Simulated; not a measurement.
# BaGe: energies, forces and stress near the listed structure

How do energy, forces, pressure and gap of BaGe change under moves of single atoms, swapped elements, distortions that keep the symmetry? Each case is one self-consistent run.

Program: an electronic-structure code. Level of theory: DFT PBEsol, scalar-relativistic, plane waves, PAW. These are calculated values, not measurements.

1 further run of the same task is left out (set aside as unsound or not needed).

### Step 1. The system as given

Symmetry: Cmcm, No. 63, orthorhombic system. The conventional cell has a = 5.057 Å, b = 11.942 Å, c = 4.299 Å, α = 90.00°, β = 90.00°, γ = 90.00°. Ba (site symmetry m2m) is surrounded by 7 Ge at 3.44 to 3.53 Å. Ge (site symmetry m2m) has 2 Ge at 2.64 Å as nearest neighbours.

As a file:

```cif
data_structure
_symmetry_space_group_name_H-M 'Cmcm'
_symmetry_Int_Tables_number 63
_cell_length_a 5.0570
_cell_length_b 11.9420
_cell_length_c 4.2990
_cell_angle_alpha 90.000
_cell_angle_beta 90.000
_cell_angle_gamma 90.000
_cell_volume 259.62
loop_
_atom_site_label
_atom_site_type_symbol
_atom_site_symmetry_multiplicity
_atom_site_Wyckoff_symbol
_atom_site_fract_x
_atom_site_fract_y
_atom_site_fract_z
_atom_site_occupancy
Ba1 Ba 4 c 0.00000 0.14000 0.25000 1
Ge1 Ge 4 c 0.00000 0.43600 0.25000 1
```

The structure comes from the Crystallography Open Database.

### Step 2. A change within the space group

The change: strain xx, yy, zz, yz, xz, xy = -1.9, -1.2, -0.1, +0.0, +0.0, +0.0 %; atoms moved by 0.10 Å root mean square, at most 0.11 Å.

input.yaml reads:

```yaml
crystal:
  lattice:
    - [2.4799528, -5.89737757, 0.0]
    - [2.4799528, 5.89737757, 0.0]
    - [0.0, 0.0, 4.29568977]
  atoms:
    - { symbol: Ba, position: [0.8507956583, 0.1492043417, 0.75] }
    - { symbol: Ba, position: [0.1492043417, 0.8507956583, 0.25] }
    - { symbol: Ge, position: [0.5565487335, 0.4434512665, 0.75] }
    - { symbol: Ge, position: [0.4434512665, 0.5565487335, 0.25] }
basis:
  ecutwfc: 420
kpoints:
  mp_grid: { grid: [10, 10, 10] }
hamiltonian:
  xc: pbesol
scf:
  occupations: { method: gaussian, width: 0.1 }
output:
  forces: true
  stress: true
  eigenvalues: true
```

On the command line:

```
dft run input.yaml --threads 1 --pin off --max-ram 1331MiB --backend cpu --events-out ev --progress --plain --runs-dir out
```

Standard output:

```text
Warning: RAYON_NUM_THREADS=1 ignored (pool sized by the plan → 1); use --threads N
Engine: dft, aarch64-unknown-linux-gnu
Pseudopotentials: kind: paw
Pseudopotential: Ba, paw, valence charge 10, recommended cutoff 420 eV (normal), Ba.paw
Pseudopotential: Ge, paw, valence charge 14, recommended cutoff 420 eV (normal), Ge.paw
Functional definition: PBEsol
  exchange = pbesol_x
  correlation = pbesol_c
Crystal: 4 atoms, lattice volume = 125.651 Å³
Basis set: ecut = 420 eV, 2449 PW (Γ), exchange–correlation on 90×90×60 points (8 copies of the dense FFT grid, shifted against one another)
Bands: 29, of which v1, the nominal top of the filled ones, is band 24 counted from 1 (23 counted from 0)
Symmetry: 8 space group operations
Space group: Cmcm (ITA 63), of the structure as read, at distance tolerance 5.0e-5 Å
k-points: 186 of 1000
Non-local potential: Ba, projectors of the file, l = 0: 3, l = 1: 2, l = 2: 2, l = 3: 2
Non-local potential: Ge, projectors of the file, l = 0: 2, l = 1: 2, l = 2: 3, l = 3: 1
PAW form: soft (Blöchl's): semilocal exchange-correlation on the pseudo side does not see the compensation charge
PAW frozen core: Ba, regenerated for the run's functional, and the local potential with it (the file was generated under x = pbe(κ = 0.804, μ = 0.2195149727645171), c = pbe(β = 0.06672455060314922))
PAW frozen core: Ge, regenerated for the run's functional, and the local potential with it (the file was generated under x = pbe(κ = 0.804, μ = 0.2195149727645171), c = pbe(β = 0.06672455060314922))
PAW one-centre angular grid: Ba, 194 points (default); XC on 64 Gauss nodes
PAW one-centre angular grid: Ge, 590 points (default); XC on 64 Gauss nodes
Initial density: superposition of atomic densities (neutral atoms: chi_scale 0, normalization atom), corrected by the library's trained network
Initial wavefunctions: pseudopotential atomic-orbital guess
Functional: x = pbesol(κ = 0.804, μ = 0.12345679012345678), c = pbesol(β = 0.046)
SCF iter   1: F=—  HF=-20234.709622 eV  |F-HF|=—  |Δ(HF+E_count)|=         —  Δρ=2.20e-3  dr2=1.36e-2  ethr=1.77e-3  ⟨swp⟩=7.3  Hψ=25517  notcnv=0
preconditioner: auto → Kerker (q_TF=auto, 2.324 Å⁻¹)  [metal: Δε(μ)=0.007 eV  Ē_g=10.247 eV  σ=0.100 eV  W_gap=0.04  n_scr=26 (ndim 8)  ℏωp=16.2 eV  f_vac=0.000  D(μ)=1.42/eV (n_scr^D=6)]
SCF iter   2: F=—  HF=-20234.706938 eV  |F-HF|=—  |Δ(HF+E_count)|=   2.68e-3  Δρ=1.49e-3  dr2=6.67e-3  ethr=2.84e-5  ⟨swp⟩=2.3  Hψ=8715  notcnv=0
SCF iter   3: F=—  HF=-20234.706031 eV  |F-HF|=—  |Δ(HF+E_count)|=   9.07e-4  Δρ=3.26e-4  dr2=4.26e-4  ethr=1.39e-5  ⟨swp⟩=2.0  Hψ=6428  notcnv=0  defer=1
SCF iter   4: F=—  HF=-20234.705992 eV  |F-HF|=—  |Δ(HF+E_count)|=   3.88e-5  Δρ=1.81e-4  dr2=1.64e-4  ethr=8.87e-7  ⟨swp⟩=1.2  Hψ=5523  notcnv=0  defer=1
SCF iter   5: F=—  HF=-20234.705964 eV  |F-HF|=—  |Δ(HF+E_count)|=   2.81e-5  Δρ=7.33e-5  dr2=1.63e-5  ethr=3.41e-7  ⟨swp⟩=2.2  Hψ=7916  notcnv=0  defer=1
SCF iter   6: F=—  HF=-20234.705938 eV  |F-HF|=—  |Δ(HF+E_count)|=   2.67e-5  Δρ=4.46e-5  dr2=2.74e-6  ethr=3.40e-8  ⟨swp⟩=2.0  Hψ=9433  notcnv=0  defer=1
SCF iter   7: F=—  HF=-20234.705936 eV  |F-HF|=—  |Δ(HF+E_count)|=   1.41e-6  Δρ=1.40e-5  dr2=2.31e-7  ethr=5.71e-9  ⟨swp⟩=2.0  Hψ=9404  notcnv=0  defer=1
SCF iter   8: F=-20234.705936 eV  HF=-20234.705936 eV  |F-HF|=2.98e-9  |Δ(HF+E_count)|=   1.07e-7  Δρ=1.87e-6  dr2=1.12e-8  ethr=2.08e-10  ⟨swp⟩=6.8  Hψ=24615  notcnv=0
SCF 1 converged in 8 iterations: F = -20234.705936 eV  dr2 = 1.12e-8
SCF converged after 8 iterations
Free energy (F): -20234.705936 eV
Harris-Foulkes:  -20234.705936 eV  (|F-HF|=2.98e-9)
Internal energy: -20234.699061 eV  (E = F + TS)
E sigma→0 (E₀):  -20234.702499 eV
Entropy (-TS):   -0.006875 eV (-1.719 meV/atom)
Fermi energy:    9.277827 eV
--- Per-component energies (eV) ---
  E_band       = -351.225824
  E_kinetic    = 562.204010
  E_local      = -6110.671596  (includes V_loc(G=0)·N_el)
  E_nonlocal   = 955.453927
  E_hartree    = 2671.159653
  E_xc         = -484.873092
  E_vxc        = -402.351920  (∫ρ·V_xc dr)
  E_paw        = -14237.896698  (= ΣΔE_a)
  E_vpaw       = -698.179173  (= ΣTr[D̂ρ^β])
  E_aug_tail   = 0.000535  (compensation charges beyond the density's cutoff)
  E_ewald      = -3592.214538
  E_core_change = 2.138739  (= ΣΔE_core)
  E_smearing   = -0.006875  (= −TS)
  E_closure    = 0.000000  (closes the sum)
  Σ components = -20234.705936   (vs F -20234.705936, Δ=0.00e0)
--- Forces (eV/Å), atoms counted from 1 ---
  atom   1  Ba     0.00000000    -0.43572677     0.00000000
  atom   2  Ba     0.00000000     0.43572677     0.00000000
  atom   3  Ge     0.00000000    -0.81928391     0.00000000
  atom   4  Ge     0.00000000     0.81928391     0.00000000
  max |Σ_I F_I| component: 0.00e0 eV/Å
--- Stress (GPa, compression-positive) ---
       -0.742479       0.000000       0.000000
        0.000000       1.058608       0.000000
        0.000000       0.000000      -0.412724
  P = ⅓ Tr σ = -0.0322 GPa (-0.322 kbar)
--- Band table (eV; the first three rows and the last of 186) ---
  k-point 0: bands = ["-18.8307", "-18.6946", "-14.8630", "-14.7964", "-14.7851", "-14.7696", "-14.7023", "-14.6775", "-14.6756", "-14.6706", "-14.6642", "-14.6397", "-4.4578", "-4.1835", "-4.0100", "-3.9084", "-3.7418", "-3.6510", "-0.8093", "3.6546", "7.3532", "7.3957", "7.9249", "8.3847", "10.6346", "10.6371", "10.8110", "11.6228", "12.3269"]
  k-point 1: bands = ["-18.8251", "-18.6955", "-14.8675", "-14.8018", "-14.7763", "-14.7687", "-14.7056", "-14.6808", "-14.6749", "-14.6692", "-14.6587", "-14.6400", "-4.4365", "-4.1713", "-4.0492", "-3.9089", "-3.7500", "-3.7123", "-0.7150", "3.5722", "6.8312", "7.3901", "8.0406", "8.9220", "10.2374", "10.6226", "11.0564", "11.4573", "11.4895"]
  k-point 2: bands = ["-18.8095", "-18.6990", "-14.8753", "-14.8162", "-14.7660", "-14.7563", "-14.7138", "-14.6848", "-14.6728", "-14.6664", "-14.6502", "-14.6407", "-4.3758", "-4.1439", "-4.1372", "-3.9122", "-3.8652", "-3.7805", "-0.4467", "3.2502", "6.3147", "7.3865", "8.3178", "9.4928", "9.6226", "9.8166", "11.1846", "11.3936", "12.1334"]
  k-point 185: bands = ["-18.7378", "-18.7378", "-14.8682", "-14.8682", "-14.7454", "-14.7454", "-14.6998", "-14.6998", "-14.6648", "-14.6648", "-14.6417", "-14.6417", "-4.5776", "-4.5776", "-3.9886", "-3.9886", "-3.7560", "-3.7560", "1.3045", "1.3045", "6.7815", "6.7815", "8.2954", "8.2954", "10.3732", "10.3732", "10.7193", "10.7193", "10.9761"]
```

Run time: 47 s. Hardware: 1 thread of an Arm CPU, shared host; peak memory 0.73 GiB.

### Step 3. A single atom displaced

The change: atom 2 (Ba) moved by 0.23 Å.

input.yaml reads:

```yaml
crystal:
  lattice:
    - [2.5285, -5.971, 0.0]
    - [2.5285, 5.971, 0.0]
    - [0.0, 0.0, 4.299]
  atoms:
    - { symbol: Ba, position: [0.86, 0.14, 0.75] }
    - { symbol: Ba, position: [0.1211589349, 0.8788410651, 0.25] }
    - { symbol: Ge, position: [0.564, 0.436, 0.75] }
    - { symbol: Ge, position: [0.436, 0.564, 0.25] }
basis:
  ecutwfc: 420
kpoints:
  mp_grid: { grid: [8, 8, 8] }
hamiltonian:
  xc: pbesol
scf:
  occupations: { method: gaussian, width: 0.1 }
output:
  forces: true
  stress: true
  eigenvalues: true
```

On the command line:

```
dft run input.yaml --threads 1 --pin off --max-ram 1331MiB --backend cpu --events-out ev --progress --plain --runs-dir out
```

Standard output:

```text
Warning: RAYON_NUM_THREADS=1 ignored (pool sized by the plan → 1); use --threads N
Engine: dft, aarch64-unknown-linux-gnu
Pseudopotentials: kind: paw
Pseudopotential: Ba, paw, valence charge 10, recommended cutoff 420 eV (normal), Ba.paw
Pseudopotential: Ge, paw, valence charge 14, recommended cutoff 420 eV (normal), Ge.paw
Functional definition: PBEsol
  exchange = pbesol_x
  correlation = pbesol_c
Crystal: 4 atoms, lattice volume = 129.810 Å³
Basis set: ecut = 420 eV, 2521 PW (Γ), exchange–correlation on 90×90×60 points (8 copies of the dense FFT grid, shifted against one another)
Bands: 29, of which v1, the nominal top of the filled ones, is band 24 counted from 1 (23 counted from 0)
Symmetry: 4 space group operations
Space group: Amm2 (ITA 38), of the structure as read, at distance tolerance 5.1e-5 Å
k-points: 105 of 512 (time reversal used)
Non-local potential: Ba, projectors of the file, l = 0: 3, l = 1: 2, l = 2: 2, l = 3: 2
Non-local potential: Ge, projectors of the file, l = 0: 2, l = 1: 2, l = 2: 3, l = 3: 1
PAW form: soft (Blöchl's): semilocal exchange-correlation on the pseudo side does not see the compensation charge
PAW frozen core: Ba, regenerated for the run's functional, and the local potential with it (the file was generated under x = pbe(κ = 0.804, μ = 0.2195149727645171), c = pbe(β = 0.06672455060314922))
PAW frozen core: Ge, regenerated for the run's functional, and the local potential with it (the file was generated under x = pbe(κ = 0.804, μ = 0.2195149727645171), c = pbe(β = 0.06672455060314922))
PAW one-centre angular grid: Ba, 194 points (default); XC on 64 Gauss nodes
PAW one-centre angular grid: Ge, 590 points (default); XC on 64 Gauss nodes
Initial density: superposition of atomic densities (neutral atoms: chi_scale 0, normalization atom), corrected by the library's trained network
Initial wavefunctions: pseudopotential atomic-orbital guess
Functional: x = pbesol(κ = 0.804, μ = 0.12345679012345678), c = pbesol(β = 0.046)
SCF iter   1: F=—  HF=-20234.794610 eV  |F-HF|=—  |Δ(HF+E_count)|=         —  Δρ=2.11e-3  dr2=1.01e-2  ethr=1.77e-3  ⟨swp⟩=7.7  Hψ=14618  notcnv=0
preconditioner: auto → Kerker (q_TF=auto, 2.311 Å⁻¹)  [metal: Δε(μ)=0.031 eV  Ē_g=10.214 eV  σ=0.100 eV  W_gap=0.17  n_scr=26 (ndim 8)  ℏωp=16.0 eV  f_vac=0.000  D(μ)=0.76/eV (n_scr^D=0)]
SCF iter   2: F=—  HF=-20234.792343 eV  |F-HF|=—  |Δ(HF+E_count)|=   2.27e-3  Δρ=1.39e-3  dr2=5.36e-3  ethr=2.11e-5  ⟨swp⟩=2.1  Hψ=4882  notcnv=0
SCF iter   3: F=—  HF=-20234.791572 eV  |F-HF|=—  |Δ(HF+E_count)|=   7.71e-4  Δρ=2.63e-4  dr2=2.40e-4  ethr=1.12e-5  ⟨swp⟩=2.0  Hψ=3640  notcnv=0
SCF iter   4: F=—  HF=-20234.791573 eV  |F-HF|=—  |Δ(HF+E_count)|=   4.20e-7  Δρ=1.16e-4  dr2=6.35e-5  ethr=5.01e-7  ⟨swp⟩=2.6  Hψ=4454  notcnv=0
SCF iter   5: F=—  HF=-20234.791552 eV  |F-HF|=—  |Δ(HF+E_count)|=   2.03e-5  Δρ=7.19e-5  dr2=9.99e-6  ethr=1.32e-7  ⟨swp⟩=2.0  Hψ=5315  notcnv=0
SCF iter   6: F=—  HF=-20234.791545 eV  |F-HF|=—  |Δ(HF+E_count)|=   7.23e-6  Δρ=2.55e-5  dr2=1.69e-6  ethr=2.08e-8  ⟨swp⟩=2.0  Hψ=5309  notcnv=0
SCF iter   7: F=—  HF=-20234.791545 eV  |F-HF|=—  |Δ(HF+E_count)|=   1.43e-7  Δρ=1.20e-5  dr2=1.84e-7  ethr=3.53e-9  ⟨swp⟩=2.0  Hψ=5315  notcnv=0
SCF iter   8: F=-20234.791545 eV  HF=-20234.791545 eV  |F-HF|=6.14e-8  |Δ(HF+E_count)|=   4.95e-8  Δρ=4.92e-6  dr2=5.33e-8  ethr=2.08e-10  ⟨swp⟩=7.0  Hψ=13967  notcnv=0
SCF 1 converged in 8 iterations: F = -20234.791545 eV  dr2 = 5.33e-8
SCF converged after 8 iterations
Free energy (F): -20234.791545 eV
Harris-Foulkes:  -20234.791545 eV  (|F-HF|=6.14e-8)
Internal energy: -20234.787702 eV  (E = F + TS)
E sigma→0 (E₀):  -20234.789624 eV
Entropy (-TS):   -0.003843 eV (-0.961 meV/atom)
Fermi energy:    8.930799 eV
--- Per-component energies (eV) ---
  E_band       = -367.788926
  E_kinetic    = 561.675130
  E_local      = -6203.279788  (includes V_loc(G=0)·N_el)
  E_nonlocal   = 954.805334
  E_hartree    = 2709.097581
  E_xc         = -484.604226
  E_vxc        = -401.951880  (∫ρ·V_xc dr)
  E_paw        = -14237.367817  (= ΣΔE_a)
  E_vpaw       = -697.220584  (= ΣTr[D̂ρ^β])
  E_aug_tail   = 0.000598  (compensation charges beyond the density's cutoff)
  E_ewald      = -3537.253252
  E_core_change = 2.138739  (= ΣΔE_core)
  E_smearing   = -0.003843  (= −TS)
  E_closure    = 0.000000  (closes the sum)
  Σ components = -20234.791545   (vs F -20234.791545, Δ=0.00e0)
--- Forces (eV/Å), atoms counted from 1 ---
  atom   1  Ba     0.00000000     0.11985761     0.00000000
  atom   2  Ba     0.00000000    -0.48994797    -0.00000000
  atom   3  Ge     0.00000000     0.08933084     0.00000000
  atom   4  Ge     0.00000000     0.28073172     0.00000000
  max |Σ_I F_I| component: 2.78e-5 eV/Å
--- Stress (GPa, compression-positive) ---
       -0.538943       0.000000       0.000000
        0.000000       0.130921       0.000000
        0.000000       0.000000      -0.545224
  P = ⅓ Tr σ = -0.3177 GPa (-3.177 kbar)
--- Band table (eV; the first three rows and the last of 105) ---
  k-point 0: bands = ["-19.2296", "-19.0303", "-15.1946", "-15.1367", "-15.1025", "-15.0881", "-15.0405", "-15.0290", "-15.0253", "-15.0247", "-15.0151", "-14.9851", "-4.9618", "-4.4466", "-4.3961", "-4.3396", "-4.0270", "-4.0095", "-0.8760", "2.9570", "7.2310", "7.3166", "7.4093", "8.3197", "9.8112", "10.3114", "10.4518", "10.9528", "12.0893"]
  k-point 1: bands = ["-19.2225", "-19.0303", "-15.1953", "-15.1289", "-15.1101", "-15.0874", "-15.0455", "-15.0313", "-15.0213", "-15.0212", "-15.0145", "-14.9860", "-4.9305", "-4.4599", "-4.4368", "-4.3289", "-4.0940", "-4.0476", "-0.7314", "2.9064", "6.6235", "7.1909", "7.4731", "9.0379", "9.2617", "10.2385", "10.6451", "11.0131", "11.0932"]
  k-point 2: bands = ["-19.2047", "-19.0308", "-15.1936", "-15.1284", "-15.1099", "-15.0852", "-15.0551", "-15.0376", "-15.0163", "-15.0134", "-15.0130", "-14.9886", "-4.8507", "-4.6007", "-4.4130", "-4.3027", "-4.2775", "-4.1156", "-0.3279", "2.5940", "5.9974", "7.1127", "7.7515", "8.3956", "9.3061", "9.6892", "10.5938", "10.9476", "12.3041"]
  k-point 104: bands = ["-19.1768", "-19.0334", "-15.1706", "-15.1704", "-15.0757", "-15.0722", "-15.0675", "-15.0648", "-15.0116", "-15.0112", "-14.9993", "-14.9974", "-5.0085", "-4.9940", "-4.3828", "-4.2687", "-4.1077", "-4.1012", "1.1414", "1.2029", "6.2046", "6.3088", "7.5832", "7.6834", "9.6567", "9.7383", "10.9110", "10.9169", "11.0208"]
```

Wall time 47 s (1 thread of an Arm CPU, shared host); peak memory 0.56 GiB.

(Part 1 of 2 ends here.)
